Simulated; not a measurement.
# CoGe2: further runs on the relaxed cell

Aim: for CoGe2, compare with the cell as listed.

Computed with an electronic-structure code (DFT PBEsol, scalar-relativistic, plane waves, PAW, unless a step's input says otherwise).

### Step 1. Starting point

The structure is orthorhombic, space group Cmce (No. 64). Conventional cell: a = 10.758 Å, b = 5.587 Å, c = 5.594 Å, α = 90.00°, β = 90.00°, γ = 90.00°. Co (site symmetry 2) has 8 Ge at 2.44 to 2.45 Å and 1 Co at 2.51 Å in its first shell of neighbours. Around Ge (site symmetry m) lie 4 Co at 2.45 Å and 3 Ge at 2.51 to 2.79 Å. Ge (site symmetry 2) is surrounded by 4 Co at 2.44 to 2.45 Å and 6 Ge at 2.79 to 2.80 Å.

Structure file:

```
Co Ge
1.0
     5.37888   -2.79370    0.00000
     5.37888    2.79370    0.00000
     0.00000    0.00000    5.59441
Co Ge
4 8
Direct
  0.61672 0.61672 0.00000
  0.11672 0.11672 0.50000
  0.38328 0.38328 0.00000
  0.88328 0.88328 0.50000
  0.65866 0.34134 0.65870
  0.34134 0.65866 0.34130
  0.84134 0.15866 0.15870
  0.15866 0.84134 0.84130
  0.00190 0.49810 0.75000
  0.49810 0.00190 0.25000
  0.99810 0.50190 0.25000
  0.50190 0.99810 0.75000
```

It goes back to an entry of the Materials Project, which need not be the stable form.

It is the result of an earlier relaxation at this level (volume 14.01 Å³/atom; gap on the mesh: none (metal)).

### Step 2. Back to the database's cell

Input file input.yaml:

```yaml
crystal:
  lattice:
    - [5.4011750389, -2.798765541, 0.0]
    - [5.4011750389, 2.798765541, 0.0]
    - [0.0, 0.0, 5.5999184]
  atoms:
    - { symbol: Co, position: [0.61690207, 0.61690207, 0.0] }
    - { symbol: Co, position: [0.11690207, 0.11690207, 0.5] }
    - { symbol: Co, position: [0.38309793, 0.38309793, 0.0] }
    - { symbol: Co, position: [0.88309793, 0.88309793, 0.5] }
    - { symbol: Ge, position: [0.65893693, 0.34106307, 0.65893907] }
    - { symbol: Ge, position: [0.34106307, 0.65893693, 0.34106093] }
    - { symbol: Ge, position: [0.84106307, 0.15893693, 0.15893907] }
    - { symbol: Ge, position: [0.15893693, 0.84106307, 0.84106093] }
    - { symbol: Ge, position: [0.99833936, 0.50166064, 0.75] }
    - { symbol: Ge, position: [0.50166064, 0.99833936, 0.25] }
    - { symbol: Ge, position: [0.00166064, 0.49833936, 0.25] }
    - { symbol: Ge, position: [0.49833936, 0.00166064, 0.75] }
basis:
  ecutwfc: 420
kpoints:
  mp_grid: { grid: [8, 8, 6] }
hamiltonian:
  xc: pbesol
scf:
  occupations: { method: gaussian, width: 0.1 }
output:
  forces: true
  stress: true
  eigenvalues: true
  populations: true
```

Started as:

```sh
$ dft run input.yaml --threads 2 --pin off --max-ram 5120MiB --backend cpu --events-out ev --progress --plain --runs-dir out
```

Log, cut to the lines that bear on the results:

```text
Warning: RAYON_NUM_THREADS=2 ignored (pool sized by the plan → 2); use --threads N
[...]
Pseudopotentials: kind: paw
Pseudopotential: Co, paw, valence charge 17, recommended cutoff 420 eV (normal), Co.paw
Pseudopotential: Ge, paw, valence charge 14, recommended cutoff 420 eV (normal), Ge.paw
Functional definition: PBEsol
[...]
Crystal: 12 atoms, lattice volume = 169.304 Å³
Basis set: ecut = 420 eV, 3309 PW (Γ), exchange–correlation on 90×90×80 points (8 copies of the dense FFT grid, shifted against one another)
Bands: 108, of which v1, the nominal top of the filled ones, is band 90 counted from 1 (89 counted from 0)
Symmetry: 8 space group operations
Space group: Cmce (ITA 64), of the structure as read, at distance tolerance 5.5e-5 Å
k-points: 84 of 384
[...]
SCF iter   1: F=—  HF=-54402.814543 eV  |F-HF|=—  |Δ(HF+E_count)|=         —  Δρ=1.50e-2  dr2=2.34e-1  ethr=1.77e-3  ⟨swp⟩=5.2  Hψ=29963  notcnv=0  defer=270
[...]
SCF iter   8: F=-54402.790487 eV  HF=-54402.790487 eV  |F-HF|=5.87e-8  |Δ(HF+E_count)|=   1.07e-7  Δρ=7.42e-6  dr2=8.59e-8  ethr=5.56e-11  ⟨swp⟩=8.2  Hψ=42875  notcnv=0
[...]
SCF converged after 8 iterations
Free energy (F): -54402.790487 eV
[...]
E sigma→0 (E₀):  -54402.779238 eV
Entropy (-TS):   -0.022499 eV (-1.875 meV/atom)
Fermi energy:    14.668255 eV
[...]
--- Forces (eV/Å), atoms counted from 1 ---
  atom   1  Co    -0.04830896     0.00000000     0.00000000
  atom   2  Co    -0.04830896     0.00000000     0.00000000
  atom   3  Co     0.04830896     0.00000000     0.00000000
  atom   4  Co     0.04830896     0.00000000     0.00000000
  atom   5  Ge    -0.00000000    -0.00301443    -0.00423576
  atom   6  Ge     0.00000000     0.00301443     0.00423576
  atom   7  Ge    -0.00000000     0.00301443    -0.00423576
  atom   8  Ge    -0.00000000    -0.00301443     0.00423576
[...]
--- Stress (GPa, compression-positive) ---
       -1.260406       0.000000       0.000000
        0.000000      -0.929444       0.000000
        0.000000       0.000000      -0.788809
  P = ⅓ Tr σ = -0.9929 GPa (-9.929 kbar)
--- Band table (eV; the first three rows and the last of 84) ---
[...]
--- Löwdin populations: 12 sites ---
  site symbol       q [e]
     0     Co     16.6074
     1     Co     16.6074
     2     Co     16.6074
     3     Co     16.6074
     4     Ge     14.1290
     5     Ge     14.1290
     6     Ge     14.1290
     7     Ge     14.1290
     8     Ge     14.0636
     9     Ge     14.0636
    10     Ge     14.0636
    11     Ge     14.0636
  spilling = 0.004445 (of n_electrons = 180.000000)
```

It took 63 s on 2 threads of Intel Xeon Platinum 8488C (Sapphire Rapids), shared host; peak memory 1.3 GiB.

Per atom:

| atom | Löwdin electrons |
| --- | --- |
| Co1 | 16.61 |
| Co2 | 16.61 |
| Co3 | 16.61 |
| Co4 | 16.61 |
| Ge5 | 14.13 |
| Ge6 | 14.13 |
| Ge7 | 14.13 |
| Ge8 | 14.13 |
| Ge9 | 14.06 |
| Ge10 | 14.06 |
| Ge11 | 14.06 |
| Ge12 | 14.06 |

The Löwdin counts miss 0.80 of the 180 electrons, which the atomic orbitals do not span, so they are no charges.

### Step 3. The listed cell with its atoms relaxed

Edit input.yaml of step 2 so:

```diff
@@ -30,2 +30,5 @@
   eigenvalues: true
-  populations: true
+relax:
+  adjacent_minimum: "off"
+  f_tol: 0.01
+  max_steps: 40
```

Started as:

```sh
$ dft run input.yaml --threads 2 --pin off --max-ram 5120MiB --backend cpu --events-out ev --progress --plain --runs-dir out
```

Log, cut to the lines that bear on the results:

```text
[...]
relax step   4: F+E_penalty+E_count = -54402.79343133 eV  Δ(F+E_penalty+E_count) = -2.293e-8 eV  max|allowed force component| = 2.605e-3 eV/Å  Δτ_max = 0.0000 Å  (6 SCF iters, accepted)
SCF converged after 6 iterations
Free energy (F): -54402.793431 eV
[...]
E sigma→0 (E₀):  -54402.782227 eV
Entropy (-TS):   -0.022408 eV (-1.867 meV/atom)
Fermi energy:    14.669656 eV
[...]
--- Forces (eV/Å), atoms counted from 1 ---
  atom   1  Co    -0.00260491     0.00000000     0.00000000
  atom   2  Co    -0.00260491     0.00000000     0.00000000
  atom   3  Co     0.00260491     0.00000000     0.00000000
  atom   4  Co     0.00260491     0.00000000     0.00000000
  atom   5  Ge    -0.00000000    -0.00252575     0.00167059
  atom   6  Ge     0.00000000     0.00252575    -0.00167059
  atom   7  Ge     0.00000000     0.00252575     0.00167059
[...]
    - { symbol: Co, position: [0.1166398817316097, 0.1166398817316097, 0.49999999999999994] }
    - { symbol: Co, position: [0.3833601182683902, 0.3833601182683902, -8.067097999182942e-22] }
    - { symbol: Co, position: [0.8833601182683901, 0.8833601182683901, 0.49999999999999994] }
    - { symbol: Ge, position: [0.6589087039625003, 0.34109129603749955, 0.658862541042779] }
    - { symbol: Ge, position: [0.34109129603749955, 0.6589087039625003, 0.34113745895722086] }
    - { symbol: Ge, position: [0.8410912960374994, 0.15890870396250045, 0.15886254104277908] }
    - { symbol: Ge, position: [0.15890870396250045, 0.8410912960374994, 0.8411374589572208] }
    - { symbol: Ge, position: [1.001784488519005, 0.49821551148099485, 0.75] }
    - { symbol: Ge, position: [0.49821551148099485, 1.001784488519005, 0.24999999999999997] }
    - { symbol: Ge, position: [-0.0017844885190050619, 0.501784488519005, 0.24999999999999997] }
    - { symbol: Ge, position: [0.501784488519005, -0.0017844885190050619, 0.75] }
```

Wall time 3.1 min (2 threads of Intel Xeon Platinum 8488C (Sapphire Rapids), shared host); peak memory 1.4 GiB.

### Step 4. Summary of results

```
                  quantity                                                            value
               listed cell  0.6 meV/atom above the relaxed cell, -1.0 GPa, gap none (metal)
listed cell, atoms relaxed  0.3 meV/atom above the relaxed cell, -1.0 GPa, gap none (metal)
```

In words: The final runs have no spin polarisation, so a magnetic state may lie lower.
